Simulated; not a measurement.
**TaN: phonon spectrum**

This session takes TaN and sets out to relax the cell, tighten the relaxation for response calculations and compute the phonon dispersion and the harmonic thermodynamics.

Program: an electronic-structure code. Level of theory: DFT PBEsol, scalar-relativistic, plane waves, PAW. These are calculated values, not measurements.

## 1. Starting point

It takes space group P-62m (No. 189, hexagonal). The conventional cell has a = 5.196 Å, b = 5.196 Å, c = 2.911 Å, α = 90.00°, β = 90.00°, γ = 120.00°. Ta (site symmetry -6) is surrounded by 6 N at 2.16 Å. Around Ta (site symmetry -62m) lie 3 N at 2.04 Å. N (site symmetry m2m) is surrounded by 5 Ta at 2.04 to 2.16 Å.

As a file:

```cif
data_structure
_symmetry_space_group_name_H-M 'P-62m'
_symmetry_Int_Tables_number 189
_cell_length_a 5.1960
_cell_length_b 5.1960
_cell_length_c 2.9110
_cell_angle_alpha 90.000
_cell_angle_beta 90.000
_cell_angle_gamma 120.000
_cell_volume 68.06
loop_
_atom_site_label
_atom_site_type_symbol
_atom_site_symmetry_multiplicity
_atom_site_Wyckoff_symbol
_atom_site_fract_x
_atom_site_fract_y
_atom_site_fract_z
_atom_site_occupancy
Ta1 Ta 2 d 0.33333 0.66667 0.50000 1
Ta2 Ta 1 a 0.00000 0.00000 0.00000 1
N1 N 3 f 0.39285 0.00000 0.00000 1
```

The structure comes from the Crystallography Open Database.

## 2. Quick check of gap, pressure and forces

The input, input.yaml:

```yaml
crystal:
  lattice:
    - [5.196, 0.0, 0.0]
    - [-2.598, 4.4998679981, 0.0]
    - [0.0, 0.0, 2.911]
  atoms:
    - { symbol: Ta, position: [0.3333333333, 0.6666666667, 0.5] }
    - { symbol: Ta, position: [0.6666666667, 0.3333333333, 0.5] }
    - { symbol: Ta, position: [0.0, 0.0, 0.0] }
    - { symbol: "N", position: [0.39285, 0.0, 0.0] }
    - { symbol: "N", position: [0.60715, 0.60715, 0.0] }
    - { symbol: "N", position: [0.0, 0.39285, 0.0] }
basis:
  ecutwfc: 420
kpoints:
  mp_grid: { grid: [6, 6, 6] }
hamiltonian:
  xc: pbesol
scf:
  occupations: { method: gaussian, width: 0.1 }
output:
  forces: true
  stress: true
  eigenvalues: true
```

Launch:

```console
$ dft run input.yaml --threads 4 --pin off --max-ram 10240MiB --backend cpu --events-out ev --progress --plain --runs-dir out
```

The program printed, cut to the lines that bear on the results:

```text
Warning: RAYON_NUM_THREADS=4 ignored (pool sized by the plan → 4); use --threads N
[...]
Pseudopotentials: kind: paw
Pseudopotential: Ta, paw, valence charge 13, recommended cutoff 420 eV (normal), Ta.paw
Pseudopotential: N, paw, valence charge 5, recommended cutoff 420 eV (normal), N.paw
Functional definition: PBEsol
[...]
Crystal: 6 atoms, lattice volume = 68.063 Å³
Basis set: ecut = 420 eV, 1287 PW (Γ), exchange–correlation on 72×72×40 points (8 copies of the dense FFT grid, shifted against one another)
Bands: 33, of which v1, the nominal top of the filled ones, is band 27 counted from 1 (26 counted from 0)
Symmetry: 12 space group operations
Space group: P-62m (ITA 189), of the structure as read, at distance tolerance 4.1e-5 Å
[...]
SCF converged after 7 iterations
Free energy (F): -30562.971526 eV
[...]
E sigma→0 (E₀):  -30562.969795 eV
Entropy (-TS):   -0.003462 eV (-0.577 meV/atom)
Fermi energy:    19.530004 eV
[...]
--- Forces (eV/Å), atoms counted from 1 ---
  atom   1  Ta     0.00000000    -0.00000000     0.00000000
  atom   2  Ta     0.00000000     0.00000000     0.00000000
  atom   3  Ta    -0.00000000     0.00000000     0.00000000
  atom   4  N      0.02497388    -0.00000000     0.00000000
  atom   5  N     -0.01248694    -0.02162801     0.00000000
  atom   6  N     -0.01248694     0.02162801     0.00000000
[...]
--- Stress (GPa, compression-positive) ---
       -2.975378       0.000000       0.000000
        0.000000      -2.975378       0.000000
        0.000000       0.000000      -5.444681
  P = ⅓ Tr σ = -3.7985 GPa (-37.985 kbar)
--- Band table (eV; the first three rows and the last of 28) ---
[...]
```

Run time: 3 s. Hardware: 4 threads of Intel Xeon Platinum 8259CL at 2.50GHz (Skylake/Cascade Lake), shared host; peak memory 0.41 GiB.

Read-out: pressure -3.8 GPa, largest force 0.02 eV/Å, gap on this mesh none (metal). By this gap the next run takes a mesh of 9×9×12.

## 3. The relaxation

input.yaml, as its differences from that of step 2:

```diff
@@ -15,3 +15,3 @@
 kpoints:
-  mp_grid: { grid: [6, 6, 6] }
+  mp_grid: { grid: [9, 9, 12] }
 hamiltonian:
@@ -24 +24,10 @@
   eigenvalues: true
+  write_density: true
+  write_potential: true
+  elf: true
+  volumetric_format: npy
+relax:
+  adjacent_minimum: "off"
+  f_tol: 0.005
+  max_steps: 80
+  cell: { stress_tol: 0.05 }
```

Launch:

```console
$ dft run input.yaml --threads 4 --pin off --max-ram 10240MiB --backend cpu --events-out ev --progress --plain --runs-dir out
```

The program printed:

```text
Warning: RAYON_NUM_THREADS=4 ignored (pool sized by the plan → 4); use --threads N
Engine: dft, x86_64-unknown-linux-gnu
Pseudopotentials: kind: paw
Pseudopotential: Ta, paw, valence charge 13, recommended cutoff 420 eV (normal), Ta.paw
Pseudopotential: N, paw, valence charge 5, recommended cutoff 420 eV (normal), N.paw
Functional definition: PBEsol
  exchange = pbesol_x
  correlation = pbesol_c
Crystal: 6 atoms, lattice volume = 68.063 Å³
Basis set: ecut = 420 eV, 1287 PW (Γ), exchange–correlation on 72×72×40 points (8 copies of the dense FFT grid, shifted against one another)
Bands: 33, of which v1, the nominal top of the filled ones, is band 27 counted from 1 (26 counted from 0)
Symmetry: 12 space group operations
Space group: P-62m (ITA 189), of the structure as read, at distance tolerance 4.1e-5 Å
k-points: 84 of 972 (time reversal used)
Non-local potential: Ta, projectors of the file, l = 0: 3, l = 1: 2, l = 2: 2, l = 3: 1
Non-local potential: N, projectors of the file, l = 0: 2, l = 1: 2, l = 2: 1
PAW form: soft (Blöchl's): semilocal exchange-correlation on the pseudo side does not see the compensation charge
PAW frozen core: Ta, regenerated for the run's functional, and the local potential with it (the file was generated under x = pbe(κ = 0.804, μ = 0.2195149727645171), c = pbe(β = 0.06672455060314922))
PAW frozen core: N, regenerated for the run's functional, and the local potential with it (the file was generated under x = pbe(κ = 0.804, μ = 0.2195149727645171), c = pbe(β = 0.06672455060314922))
PAW one-centre angular grid: Ta, 590 points (default); XC on 64 Gauss nodes
PAW one-centre angular grid: N, 110 points (default); XC on 64 Gauss nodes
Initial density: superposition of atomic densities (neutral atoms: chi_scale 0, normalization atom), corrected by the library's trained network
Initial wavefunctions: pseudopotential atomic-orbital guess
Functional: x = pbesol(κ = 0.804, μ = 0.12345679012345678), c = pbesol(β = 0.046)
SCF iter   1: F=—  HF=-30562.998841 eV  |F-HF|=—  |Δ(HF+E_count)|=         —  Δρ=1.18e-2  dr2=8.51e-2  ethr=1.77e-3  ⟨swp⟩=5.5  Hψ=11379  notcnv=0
preconditioner: auto → Kerker (q_TF=auto, 2.625 Å⁻¹)  [metal: Δε(μ)=0.056 eV  Ē_g=9.477 eV  σ=0.100 eV  W_gap=0.31  n_scr=26 (ndim 8)  ℏωp=24.7 eV  f_vac=0.000  D(μ)=0.36/eV (n_scr^D=0)]
SCF iter   2: F=—  HF=-30562.983337 eV  |F-HF|=—  |Δ(HF+E_count)|=   1.55e-2  Δρ=4.82e-3  dr2=1.25e-2  ethr=1.58e-4  ⟨swp⟩=2.4  Hψ=4337  notcnv=0  defer=1
SCF iter   3: F=—  HF=-30562.981567 eV  |F-HF|=—  |Δ(HF+E_count)|=   1.77e-3  Δρ=2.14e-3  dr2=2.81e-3  ethr=2.32e-5  ⟨swp⟩=1.7  Hψ=3275  notcnv=0  defer=1
SCF iter   4: F=—  HF=-30562.980942 eV  |F-HF|=—  |Δ(HF+E_count)|=   6.25e-4  Δρ=3.78e-4  dr2=6.85e-5  ethr=5.21e-6  ⟨swp⟩=2.0  Hψ=3774  notcnv=0  defer=1
SCF iter   5: F=—  HF=-30562.980978 eV  |F-HF|=—  |Δ(HF+E_count)|=   3.63e-5  Δρ=7.20e-5  dr2=3.29e-6  ethr=1.27e-7  ⟨swp⟩=2.2  Hψ=3885  notcnv=0  defer=1
SCF iter   6: F=—  HF=-30562.980978 eV  |F-HF|=—  |Δ(HF+E_count)|=   3.13e-7  Δρ=1.78e-5  dr2=2.08e-7  ethr=6.09e-9  ⟨swp⟩=2.3  Hψ=4023  notcnv=0  defer=1
SCF iter   7: F=-30562.980978 eV  HF=-30562.980978 eV  |F-HF|=1.58e-9  |Δ(HF+E_count)|=   1.61e-8  Δρ=2.94e-6  dr2=4.89e-9  ethr=1.85e-10  ⟨swp⟩=13.4  Hψ=18739  notcnv=0
SCF 1 converged in 7 iterations: F = -30562.980978 eV  dr2 = 4.89e-9
relax step   1: F+E_penalty+E_count = -30562.98097803 eV  Δ(F+E_penalty+E_count) = +0.000e0 eV  max|allowed force component| = 1.519e-2 eV/Å  Δτ_max = 0.0000 Å  P = -3.805 GPa  Ω = 68.063 Å³  (7 SCF iters, dr2 threshold 1.00e-7 eV, accepted)
Crystal: 6 atoms, lattice volume = 66.953 Å³
Initial density: handed on by an earlier stage of this run
Initial wavefunctions: those handed on with the density
iter 1 solved again at ethr=9.48e-6 eV; its pass at ethr=3.10e-3 eV (dr2=5.12e-3 eV) is discarded
SCF iter   1: F=—  HF=-30562.992896 eV  |F-HF|=—  |Δ(HF+E_count)|=         —  Δρ=2.81e-3  dr2=5.00e-3  ethr=9.48e-6  ⟨swp⟩=1.8  Hψ=14516  notcnv=0
preconditioner: auto → Kerker (q_TF=auto, 2.632 Å⁻¹)  [metal: Δε(μ)=0.090 eV  Ē_g=9.662 eV  σ=0.100 eV  W_gap=0.48  n_scr=26 (ndim 8)  ℏωp=24.9 eV  f_vac=0.000  D(μ)=0.32/eV (n_scr^D=0)]
SCF iter   2: F=—  HF=-30562.991743 eV  |F-HF|=—  |Δ(HF+E_count)|=   1.15e-3  Δρ=8.74e-4  dr2=5.39e-4  ethr=9.25e-6  ⟨swp⟩=2.0  Hψ=3854  notcnv=0
preconditioner: auto → Resta (q_TF=auto, 2.632 Å⁻¹)  ε∞=7.6  [insulator: Δε(μ)=0.096 eV  Ē_g=9.650 eV  σ=0.100 eV  W_gap=0.50  n_scr=26 (ndim 8)  ℏωp=24.9 eV  f_vac=0.000  D(μ)=0.32/eV (n_scr^D=0)  ε∞_Penn≈7.6]
SCF iter   3: F=—  HF=-30562.991675 eV  |F-HF|=—  |Δ(HF+E_count)|=   6.75e-5  Δρ=3.81e-4  dr2=1.03e-4  ethr=9.98e-7  ⟨swp⟩=2.1  Hψ=3208  notcnv=0
SCF iter   4: F=—  HF=-30562.991645 eV  |F-HF|=—  |Δ(HF+E_count)|=   3.06e-5  Δρ=7.69e-5  dr2=5.58e-6  ethr=1.91e-7  ⟨swp⟩=2.7  Hψ=4725  notcnv=0
SCF iter   5: F=-30562.991644 eV  HF=-30562.991644 eV  |F-HF|=1.35e-7  |Δ(HF+E_count)|=   7.62e-7  Δρ=2.68e-5  dr2=4.59e-7  ethr=1.11e-9  ⟨swp⟩=11.5  Hψ=21342  notcnv=0
SCF 2 converged in 5 iterations: F = -30562.991644 eV  dr2 = 4.59e-7
relax step   2: F+E_penalty+E_count = -30562.99164373 eV  Δ(F+E_penalty+E_count) = -1.067e-2 eV  max|allowed force component| = 4.371e-2 eV/Å  Δτ_max = 0.0007 Å  P = +1.742 GPa  Ω = 66.953 Å³  energy of the carried Pulay correction = +3.191e-3 eV  (5 SCF iters, dr2 threshold 6.00e-7 eV, accepted)
Crystal: 6 atoms, lattice volume = 67.244 Å³
iter 1 solved again at ethr=9.16e-7 eV; its pass at ethr=3.10e-3 eV (dr2=4.95e-4 eV) is discarded
SCF iter   1: F=—  HF=-30562.993105 eV  |F-HF|=—  |Δ(HF+E_count)|=         —  Δρ=8.41e-4  dr2=5.02e-4  ethr=9.16e-7  ⟨swp⟩=3.0  Hψ=14779  notcnv=0
preconditioner: auto → Kerker (q_TF=auto, 2.630 Å⁻¹)  [metal: Δε(μ)=0.051 eV  Ē_g=9.611 eV  σ=0.100 eV  W_gap=0.28  n_scr=26 (ndim 8)  ℏωp=24.8 eV  f_vac=0.000  D(μ)=0.35/eV (n_scr^D=0)]
SCF iter   2: F=—  HF=-30562.993049 eV  |F-HF|=—  |Δ(HF+E_count)|=   5.62e-5  Δρ=3.85e-4  dr2=1.10e-4  ethr=9.16e-7  ⟨swp⟩=2.0  Hψ=3493  notcnv=0
SCF iter   3: F=—  HF=-30562.993016 eV  |F-HF|=—  |Δ(HF+E_count)|=   3.30e-5  Δρ=1.47e-4  dr2=1.73e-5  ethr=2.05e-7  ⟨swp⟩=2.6  Hψ=3742  notcnv=0
SCF iter   4: F=—  HF=-30562.993010 eV  |F-HF|=—  |Δ(HF+E_count)|=   6.20e-6  Δρ=3.27e-5  dr2=6.68e-7  ethr=3.21e-8  ⟨swp⟩=2.0  Hψ=3947  notcnv=0
SCF iter   5: F=-30562.993010 eV  HF=-30562.993010 eV  |F-HF|=9.92e-9  |Δ(HF+E_count)|=   8.64e-8  Δρ=9.00e-6  dr2=3.90e-8  ethr=1.11e-9  ⟨swp⟩=10.3  Hψ=19703  notcnv=0
SCF 3 converged in 5 iterations: F = -30562.993010 eV  dr2 = 3.90e-8
relax step   3: F+E_penalty+E_count = -30562.99300950 eV  Δ(F+E_penalty+E_count) = -1.366e-3 eV  max|allowed force component| = 9.922e-4 eV/Å  Δτ_max = 0.0025 Å  P = +0.117 GPa  Ω = 67.244 Å³  energy of the carried Pulay correction = +2.347e-3 eV  (5 SCF iters, dr2 threshold 6.00e-7 eV, accepted)
[... 8 lines left out ...]
relax step   4: F+E_penalty+E_count = -30562.99306414 eV  Δ(F+E_penalty+E_count) = -5.463e-5 eV  max|allowed force component| = 6.322e-3 eV/Å  Δτ_max = 0.0009 Å  P = -0.072 GPa  Ω = 67.292 Å³  energy of the carried Pulay correction = +2.210e-3 eV  (4 SCF iters, dr2 threshold 4.44e-7 eV, accepted)
[... 8 lines left out ...]
relax step   5: F+E_penalty+E_count = -30562.99308539 eV  Δ(F+E_penalty+E_count) = -2.125e-5 eV  max|allowed force component| = 5.831e-3 eV/Å  Δτ_max = 0.0006 Å  P = -0.058 GPa  Ω = 67.286 Å³  energy of the carried Pulay correction = +2.228e-3 eV  (4 SCF iters, dr2 threshold 2.05e-8 eV, accepted)
[... 8 lines left out ...]
relax step   6: F+E_penalty+E_count = -30562.99312287 eV  Δ(F+E_penalty+E_count) = -3.748e-5 eV  max|allowed force component| = 1.704e-5 eV/Å  Δτ_max = 0.0002 Å  P = +0.001 GPa  Ω = 67.275 Å³  energy of the carried Pulay correction = +2.260e-3 eV  (4 SCF iters, dr2 threshold 2.00e-8 eV, accepted)
[... 8 lines left out ...]
relax step   7: F+E_penalty+E_count = -30562.99089093 eV  Δ(F+E_penalty+E_count) = +2.232e-3 eV  max|allowed force component| = 9.320e-5 eV/Å  Δτ_max = 0.0000 Å  P = -0.049 GPa  Ω = 67.275 Å³  stress off target by 5.75e-2 GPa  SCF on the basis re-selected at this cell (its energy is not comparable with the rows above)  (5 SCF iters)
[... 8 lines left out ...]
relax step   8: F+E_penalty+E_count = -30562.99092098 eV  Δ(F+E_penalty+E_count) = -3.005e-5 eV  max|allowed force component| = 2.253e-5 eV/Å  Δτ_max = 0.0000 Å  P = -0.001 GPa  Ω = 67.265 Å³  energy of the carried Pulay correction = +2.849e-5 eV  (3 SCF iters, dr2 threshold 8.26e-9 eV, accepted)
iter 1 solved again at ethr=3.63e-8 eV; its pass at ethr=3.10e-3 eV (dr2=1.96e-5 eV) is discarded
SCF iter   1: F=—  HF=-30562.990848 eV  |F-HF|=—  |Δ(HF+E_count)|=         —  Δρ=3.72e-6  dr2=9.53e-9  ethr=3.63e-8  ⟨swp⟩=3.8  Hψ=19396  notcnv=0
SCF iter   2: F=—  HF=-30562.990902 eV  |F-HF|=—  |Δ(HF+E_count)|=   5.37e-5  Δρ=2.21e-6  dr2=2.99e-9  ethr=1.76e-11  ⟨swp⟩=2.9  Hψ=5597  notcnv=0
SCF iter   3: F=—  HF=-30562.990902 eV  |F-HF|=—  |Δ(HF+E_count)|=  6.84e-10  Δρ=6.65e-7  dr2=2.85e-10  ethr=5.54e-12  ⟨swp⟩=2.0  Hψ=3084  notcnv=0
SCF iter   4: F=-30562.990902 eV  HF=-30562.990902 eV  |F-HF|=7.28e-12  |Δ(HF+E_count)|=  8.73e-11  Δρ=2.84e-7  dr2=3.08e-11  ethr=1.00e-12  ⟨swp⟩=7.4  Hψ=13951  notcnv=0
SCF 9 converged in 4 iterations: F = -30562.990902 eV  dr2 = 3.08e-11
relax step   9: F+E_penalty+E_count = -30562.99090163 eV  Δ(F+E_penalty+E_count) = +1.935e-5 eV  max|allowed force component| = 1.592e-5 eV/Å  Δτ_max = 0.0000 Å  P = -0.001 GPa  Ω = 67.265 Å³  stress off target by 9.98e-4 GPa  SCF on the basis re-selected at this cell (its energy is not comparable with the rows above)  (4 SCF iters)
basis re-selected at this cell: Δ(F+E_penalty+E_count) = +1.935e-5 eV, ΔP = -0.000 GPa vs the last step (what re-selecting the basis moved, of the pressure what is left beyond the Pulay correction that the steps carried, after the strain that the cell walked since its last selection, with what the two solves' SCF thresholds leave and, on support functions, any second-order correction that the steps lacked; it is no measure of the basis error at this ecutwfc). This SCF's stress stands 9.98e-4 GPa from its target on what of the cell is left free (relax.cell.stress_tol is 5.00e-2 GPa) and its largest allowed force component is 1.59e-5 eV/Å (relax.f_tol is 5.00e-3 eV/Å): within both
SCF converged after 4 iterations
Free energy (F): -30562.990902 eV
Harris-Foulkes:  -30562.990902 eV  (|F-HF|=7.28e-12)
Internal energy: -30562.989206 eV  (E = F + TS)
E sigma→0 (E₀):  -30562.990054 eV
Entropy (-TS):   -0.001695 eV (-0.283 meV/atom)
Fermi energy:    19.899833 eV
--- Per-component energies (eV) ---
  E_band       = -212.368859
  E_kinetic    = 1498.836751
  E_local      = -2013.107396  (includes V_loc(G=0)·N_el)
  E_nonlocal   = 189.034068
  E_hartree    = 681.490626
  E_xc         = -833.351409
  E_vxc        = -844.528959  (∫ρ·V_xc dr)
  E_paw        = -25186.739812  (= ΣΔE_a)
  E_vpaw       = -405.585266  (= ΣTr[D̂ρ^β])
  E_aug_tail   = 0.000835  (compensation charges beyond the density's cutoff)
  E_ewald      = -4899.878104
  E_core_change = 0.725236  (= ΣΔE_core)
  E_smearing   = -0.001695  (= −TS)
  E_closure    = 0.000000  (closes the sum)
  Σ components = -30562.990902   (vs F -30562.990902, Δ=0.00e0)
--- Forces (eV/Å), atoms counted from 1 ---
  atom   1  Ta     0.00000000    -0.00000000     0.00000000
  atom   2  Ta     0.00000000     0.00000000     0.00000000
  atom   3  Ta    -0.00000000     0.00000000     0.00000000
  atom   4  N      0.00001592    -0.00000000     0.00000000
  atom   5  N     -0.00000796    -0.00001378     0.00000000
  atom   6  N     -0.00000796     0.00001378     0.00000000
  max |Σ_I F_I| component: 4.12e-16 eV/Å
--- Stress (GPa, compression-positive) ---
       -0.000729      -0.000000       0.000000
        0.000000      -0.000729       0.000000
        0.000000       0.000000      -0.000998
  P = ⅓ Tr σ = -0.0008 GPa (-0.008 kbar)
--- Band table (eV; the first three rows and the last of 84) ---
  k-point 0: bands = ["-49.4529", "-49.4052", "-48.8259", "-16.3056", "-16.3056", "-15.9418", "-15.9418", "-15.7512", "-15.6368", "-15.5042", "-15.5042", "-14.8505", "1.4321", "4.2295", "4.2295", "10.3224", "13.1852", "13.1852", "13.2705", "14.0118", "14.0118", "14.7517", "14.7517", "15.5483", "16.4885", "17.8717", "18.8869", "18.8869", "20.4168", "20.4168", "21.6643", "21.7794", "21.7794"]
  k-point 1: bands = ["-49.4496", "-49.4021", "-48.8232", "-16.2950", "-16.2950", "-15.9306", "-15.9306", "-15.8163", "-15.6948", "-15.5036", "-15.5036", "-14.9000", "1.5694", "4.1898", "4.1898", "10.5619", "13.0582", "13.0582", "13.3934", "13.9408", "13.9408", "14.7312", "14.7312", "15.1418", "16.7413", "18.2258", "18.5482", "18.5482", "20.8409", "20.8409", "21.7803", "21.8324", "21.8324"]
  k-point 2: bands = ["-49.4407", "-49.3935", "-48.8155", "-16.2661", "-16.2661", "-15.9906", "-15.8992", "-15.8992", "-15.8506", "-15.5025", "-15.5025", "-15.0333", "1.9534", "4.0785", "4.0785", "11.2353", "12.7050", "12.7050", "13.5005", "13.8720", "13.8720", "14.4804", "14.5595", "14.5595", "17.4888", "18.1402", "18.1402", "19.0489", "21.2846", "21.2846", "21.8197", "21.8197", "22.1221"]
  k-point 83: bands = ["-49.3810", "-49.3810", "-48.7841", "-16.5719", "-16.5719", "-16.2146", "-15.9488", "-15.9488", "-15.6995", "-15.5261", "-15.5020", "-15.5020", "3.2474", "3.9717", "3.9717", "11.5945", "11.5945", "12.4316", "12.4316", "12.7896", "12.9394", "13.1527", "15.7803", "15.7803", "17.2229", "17.2229", "18.1113", "22.3740", "22.3740", "22.4230", "22.4677", "22.4677", "23.6335"]
--- Relaxed structure (7 steps of the walk, 7 accepted, 2 SCFs on fresh bases) ---
  F+E_penalty+E_count = -30562.99090163 eV   max|allowed force component| = 1.592e-5 eV/Å   (the final SCF, on the basis selected at the relaxed cell)
  cell:  # Å, volume = 67.2650 Å³
    - [5.179000671780037, 0.0, 0.0]
    - [-2.5895003358900186, 4.485146147978186, 0.0]
    - [0.0, 0.0, 2.8957846398416174]
  atoms:
    - { symbol: Ta, position: [0.3333333333333333, 0.6666666666666666, 0.49999999999999994] }
    - { symbol: Ta, position: [0.6666666666666666, 0.3333333333333333, 0.49999999999999994] }
    - { symbol: Ta, position: [-4.260302639559081e-21, 1.9952916940502613e-20, 0.0] }
    - { symbol: N, position: [0.3933715654647547, 1.9952916940502715e-20, 0.0] }
    - { symbol: N, position: [0.6066284345352453, 0.6066284345352453, 0.0] }
    - { symbol: N, position: [-8.326672684688674e-17, 0.39337156546475455, 0.0] }
```

Run time: 65 s. Hardware: 4 threads of Intel Xeon Platinum 8259CL at 2.50GHz (Skylake/Cascade Lake), shared host; peak memory 0.53 GiB.

Relaxation path:

```
step  E - E(step 1) (eV/cell)  largest force component (eV/Å)  pressure (GPa)  volume (Å³)
   1                   0.0000                          0.0152           -3.80        68.06
   2                  -0.0107                          0.0437            1.74        66.95
   3                  -0.0120                          0.0010            0.12        67.24
   4                  -0.0121                          0.0063           -0.07        67.29
   5                  -0.0121                          0.0058           -0.06        67.29
   6                  -0.0121                          0.0000            0.00        67.27
   7                  -0.0099                          0.0001           -0.05        67.27
   8                  -0.0099                          0.0000            0.00        67.26
   9                  -0.0099                          0.0000            0.00        67.26
```

Step 1 is the start. Steps 7, 9 each repeat the geometry before them on a plane-wave basis chosen anew, so the energy can jump there without any move.

|  | before | after | change |
| --- | --- | --- | --- |
| a (Å) | 5.196 | 5.179 | -0.3 % |
| b (Å) | 5.196 | 5.179 | -0.3 % |
| c (Å) | 2.911 | 2.896 | -0.5 % |
| volume (Å³/atom) | 11.34 | 11.21 | -1.2 % |
| shortest distance (Å) | 2.041 | 2.037 | -0.2 % |
| space group (0.01 Å) | P-62m | P-62m | same |

Forces and stress were held to the start's 12 operations: a distortion of lower symmetry was not tested.

Density in a lattice plane of the grid's cell (edges 5.18 and 5.18 Å, at 0.000 of the third edge), which holds Ta and N.

Values in e/Å³, 12 rows by 12 columns:
```
4.46 2.18 0.67 1.49 2.92 2.27 0.63 0.19 0.15 0.35 2.12 4.32
1.31 0.36 0.38 0.77 1.01 0.61 0.26 0.23 0.39 0.64 1.37 2.12
0.18 0.15 0.22 0.34 0.38 0.30 0.35 0.82 1.49 1.22 0.64 0.35
0.13 0.19 0.25 0.30 0.30 0.38 1.01 2.91 3.39 1.49 0.39 0.15
0.37 0.63 0.58 0.37 0.30 0.59 2.24 3.58 2.91 0.82 0.23 0.19
1.84 2.24 1.01 0.35 0.26 0.63 1.84 2.24 1.01 0.35 0.26 0.63
3.57 2.95 0.80 0.23 0.18 0.36 0.63 0.59 0.38 0.30 0.61 2.27
3.44 1.54 0.40 0.15 0.13 0.18 0.26 0.30 0.30 0.38 1.01 2.92
1.30 0.67 0.34 0.17 0.15 0.23 0.35 0.37 0.30 0.34 0.77 1.49
1.48 2.14 1.21 0.34 0.40 0.80 1.01 0.58 0.25 0.22 0.38 0.67
4.31 4.46 2.14 0.67 1.54 2.95 2.24 0.63 0.19 0.15 0.36 2.18
3.08 4.31 1.48 1.30 3.44 3.57 1.84 0.37 0.13 0.18 1.31 4.46
```
Columns run along the first of these edges and rows up along the second, over one cell in 12 and 12 even steps from the bottom left corner. Atoms in the plane (fractional): Ta at (1.00, 0.00), N at (0.39, 0.00), N at (0.61, 0.61), N at (1.00, 0.39).

ELF in the same plane.

Values, 12 rows by 12 columns:
```
0.63 0.61 0.36 0.80 0.59 0.74 0.68 0.16 0.10 0.13 0.61 0.60
0.53 0.14 0.43 0.72 0.77 0.62 0.21 0.21 0.44 0.34 0.39 0.61
0.06 0.09 0.20 0.34 0.36 0.24 0.34 0.70 0.80 0.76 0.34 0.13
0.09 0.16 0.20 0.22 0.23 0.37 0.77 0.56 0.50 0.80 0.44 0.10
0.50 0.67 0.62 0.36 0.23 0.63 0.76 0.10 0.56 0.70 0.21 0.16
0.77 0.76 0.77 0.34 0.20 0.68 0.76 0.76 0.77 0.34 0.21 0.68
0.09 0.57 0.71 0.21 0.16 0.49 0.68 0.63 0.37 0.24 0.62 0.74
0.45 0.79 0.45 0.10 0.09 0.16 0.20 0.23 0.23 0.36 0.77 0.59
0.74 0.37 0.14 0.06 0.10 0.21 0.34 0.36 0.22 0.34 0.72 0.80
0.42 0.61 0.51 0.14 0.45 0.71 0.77 0.62 0.20 0.20 0.43 0.36
0.56 0.65 0.61 0.37 0.79 0.57 0.76 0.67 0.16 0.09 0.14 0.61
0.00 0.56 0.42 0.74 0.45 0.09 0.77 0.50 0.09 0.06 0.53 0.63
```
Columns run along the first of these edges and rows up along the second, over one cell in 12 and 12 even steps from the bottom left corner. Atoms in the plane (fractional): Ta at (1.00, 0.00), N at (0.39, 0.00), N at (0.61, 0.61), N at (1.00, 0.39).

Both are smooth fields of the valence electrons: close to the nuclei they are not physical.

Outside the cores ELF peaks at 0.85 in the shell around N, 0.6 Å from N; 0.74 between the atoms, 1.9 Å from Ta.

(Continued in part 2 of 3.)
